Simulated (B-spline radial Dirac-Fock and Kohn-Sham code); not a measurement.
**An X-ray data sheet for Np⁷⁶⁺, step by step**

Aim: for the Np⁷⁶⁺ ion, compute its X-ray form factor and Compton profile and the binding energy of each subshell.

The numbers are computed with B-spline radial Dirac-Fock and Kohn-Sham code (version 2): a free atom or ion on a radial basis; each step names its model.

## 1. The atom as given

Neptunium as Np⁷⁶⁺, 1s2 2s2 2p6 3s2 3p5.

| Item | Value |
| --- | --- |
| nuclear charge | 93 |
| electrons | 17 |
| mass number | 237 |
| nuclear rms radius | 5.7436 fm |

## 2. X-ray scattering functions

Model: Dirac-Fock average of configuration, finite nucleus; form factor of the spherical density, Waller-Hartree incoherent function, impulse-approximation Compton profiles.

The run's settings:

```ini
task = scatter
Z = 93
charge = 76
configuration = 1s2 2s2 2p6 3s2 3p5
mass_number = 237
rms_radius = 5.7436  # fm
s = [0.0, 0.05, 0.1, 0.15, 0.2, 0.25, 0.3, 0.35, 0.4, 0.45, 0.5, 0.6, 0.7, 0.8, 0.9, 1.0, 1.1, 1.2, 1.4, 1.6, 1.8, 2.0, 2.5, 3.0, 3.5, 4.0, 5.0, 6.0]  # 1/A
pz = [0, 0.1, 0.2, 0.3, 0.4, 0.5, 0.6, 0.8, 1.0, 1.2, 1.4, 1.6, 1.8, 2.0, 2.5, 3.0, 4.0, 5.0, 7.0, 10.0, 15.0, 20.0, 30.0, 40.0, 60.0, 100.0]  # a.u.
photon_energy = [1000, 2000, 8047.8, 10000, 100000, 200000, 500000, 1000000]  # eV
```

The program writes no log. Results of the run, from its result record (rounded, main fields):

```text
status: converged
form_factor [e]: [17.0, 16.997, 16.987, 16.97, 16.947, 16.917, 16.881, 16.839, 16.79, 16.735, 16.673, 16.533, 16.369, 16.184, 15.979, 15.754, 15.512, 15.255, 14.699, 14.102, 13.478, 12.84, 11.266, 9.836, 8.6336, 7.6759, 6.3599, 5.5056]
incoherent: [6.6575e-11, 0.0038591, 0.015424, 0.034657, 0.061498, 0.09586, 0.13763, 0.18669, 0.24287, 0.30601, 0.37591, 0.53511, 0.7186, 0.92426, 1.1498, 1.3928, 1.6509, 1.9215, 2.4908, 3.0824, 3.6802, 4.2712, 5.6616, 6.8748, 7.9023, 8.7667, 10.126, 11.171]
compton_total [1/a.u.]: [0.41867, 0.41866, 0.41861, 0.41853, 0.41842, 0.41827, 0.4181, 0.41765, 0.41708, 0.41638, 0.41556, 0.41461, 0.41353, 0.41233, 0.40878, 0.40447, 0.39362, 0.37999, 0.34572, 0.28429, 0.19024, 0.13202, 0.077902, 0.047385, 0.018462, 0.0046749]
shells: ["1s1/2", "2s1/2", "2p1/2", "2p3/2", "3s1/2", "3p1/2", "3p3/2"]
occupation: [2.0, 2.0, 2.0, 4.0, 2.0, 1.6667, 3.3333]
mean_momentum [a.u.]: [113.69, 40.883, 52.757, 42.355, 21.894, 25.81, 22.81]
r2 [bohr^2]: 0.1802
r_inverse [1/bohr]: 548.89
r1 [bohr]: 1.4044
coherent [b]: [192.16, 191.87, 186.12, 182.93, 39.862, 14.308, 3.0614, 0.8479]
incoherent_cross_section [b]: [0.0033212, 0.013194, 0.20094, 0.30212, 4.5163, 5.062, 4.3889, 3.4193]
radial_jk:
  3p: {"j0": [1.0, 0.99959, 0.99838, 0.99636, 0.99353, 0.98991, 0.9855, 0.98031, 0.97436, 0.96765, 0.9602, 0.94316, 0.92338, 0.90104, 0.87631, 0.84942, 0.82058, 0.79003, 0.72474, 0.65553, 0.58436, 0.51309, 0.34506, 0.20616, 0.10562, 0.043302, 0.0051479, 0.023736], "j2": [0.0, 0.00016215, 0.00064808, 0.0014562, 0.002584, 0.0040277, 0.0057828, 0.0078436, 0.010204, 0.012855, 0.01579, 0.022471, 0.030163, 0.03877, 0.048185, 0.058294, 0.068975, 0.080102, 0.10318, 0.12648, 0.14902, 0.16989, 0.21013, 0.22822, 0.22346, 0.2003, 0.12703, 0.058185], "r2": 0.022007, "r4": 0.00074832, "r6": 3.5009e-05}
```

Form factor and incoherent function, every second point:

| s (1/Å) | f (e) | f / N | S(s) |
| --- | --- | --- | --- |
| 0 | 17.00 | 1.000 | 0 |
| 0.100 | 16.99 | 0.999 | 0.01542 |
| 0.200 | 16.95 | 0.997 | 0.06150 |
| 0.300 | 16.88 | 0.993 | 0.1376 |
| 0.400 | 16.79 | 0.988 | 0.2429 |
| 0.500 | 16.67 | 0.981 | 0.3759 |
| 0.700 | 16.37 | 0.963 | 0.7186 |
| 0.900 | 15.98 | 0.940 | 1.150 |
| 1.10 | 15.51 | 0.912 | 1.651 |
| 1.40 | 14.70 | 0.865 | 2.491 |
| 1.80 | 13.48 | 0.793 | 3.680 |
| 2.50 | 11.27 | 0.663 | 5.662 |
| 3.50 | 8.634 | 0.508 | 7.902 |
| 5.00 | 6.360 | 0.374 | 10.13 |

## 3. Core and valence levels

Model: Dirac-Fock average of configuration, Delta-SCF, finite nucleus, first-order Breit with its frequency dependence, self-energy and vacuum polarisation.

Settings, as recorded:

```ini
task = binding
```

The program writes no log. Results of the run, from its result record (rounded, main fields):

```text
status: converged
shells: ["K", "L1", "L2", "L3", "M1", "M2,3"]
total_energy_parts [Ha]: [-21543.9979, 35.7345407, -3.31210085, -0.98300036, 35.0890288, -8.46906717]
koopmans [eV]: [126392.0, 29210.6, 28447.3, 24329.5, 11546.5, 10517.6]
dirac_coulomb [eV]: [126352.0, 29202.1, 28435.5, "-", 11545.5, 10516.5]
gaunt [eV]: [-550.55, -66.6758, -108.052, "-", -16.7817, -20.3729]
retardation [eV]: [39.9292, 5.74131, 9.17835, "-", 2.00736, 3.13391]
breit_frequency [eV]: [12.783, -0.811336, -0.697381, "-", -0.268747, 0.85861]
self_energy [eV]: [-357.36, -60.1629, -6.00441, "-", -16.117, -2.14426]
vacuum_polarisation [eV]: [90.6248, 14.6838, 1.83387, "-", 3.90022, 0.125546]
binding [eV]: [125587.0, 29094.9, 28331.7, "-", 11518.2, 10498.1]
mean_radius [bohr]: [0.0134358, 0.0550749, 0.0445805, 0.0546054, 0.136451, 0.142454]
```

total_energy_parts: Dirac-Coulomb, Gaunt, retardation, frequency dependence, self-energy, vacuum polarisation. Blank entries are hole states that did not converge, or in which two open shells of one symmetry are about equally filled, where the average of configuration falls too low.

The binding energies by parts, in eV; the parts add up.

| level | -ε | relaxation | Breit | QED | binding |
| --- | --- | --- | --- | --- | --- |
| 1s | 126391.9 | -39.85 | -497.84 | -266.73 | 125587.4 |
| 2s | 29210.6 | -8.51 | -61.75 | -45.48 | 29094.9 |
| 2p1/2 | 28447.3 | -11.81 | -99.57 | -4.17 | 28331.7 |
| 3s | 11546.5 | -1.03 | -15.04 | -12.22 | 11518.2 |
| 3p | 10517.6 | -1.09 | -16.38 | -2.02 | 10498.1 |

## 4. Results

```
                             quantity          value
     rms radius of the electron cloud     0.103 bohr
                form factor halves at        3.6 1/Å
              Compton profile at zero  0.4187 1/a.u.
         deepest level listed, K (1s)    125587.4 eV
               least bound, M2,3 (3p)     10498.1 eV
ionisation energy, NIST (theoretical)     10130.0 eV
```

What this shows: f falls from 17 to half of that at s = 3.6 1/Å. Incoherent scattering outweighs coherent from 500 keV on, among the energies asked. The K (1s) level lies 39.9 eV under Koopmans' value by relaxation alone; Breit gives -497.84 and QED -266.73 eV. NIST's ionisation energy differs by -368.11 eV from the least binding energy; the calculation averages open shells over their j components and terms. The Hartree-Fock and Dirac-Fock values hold no electron correlation.
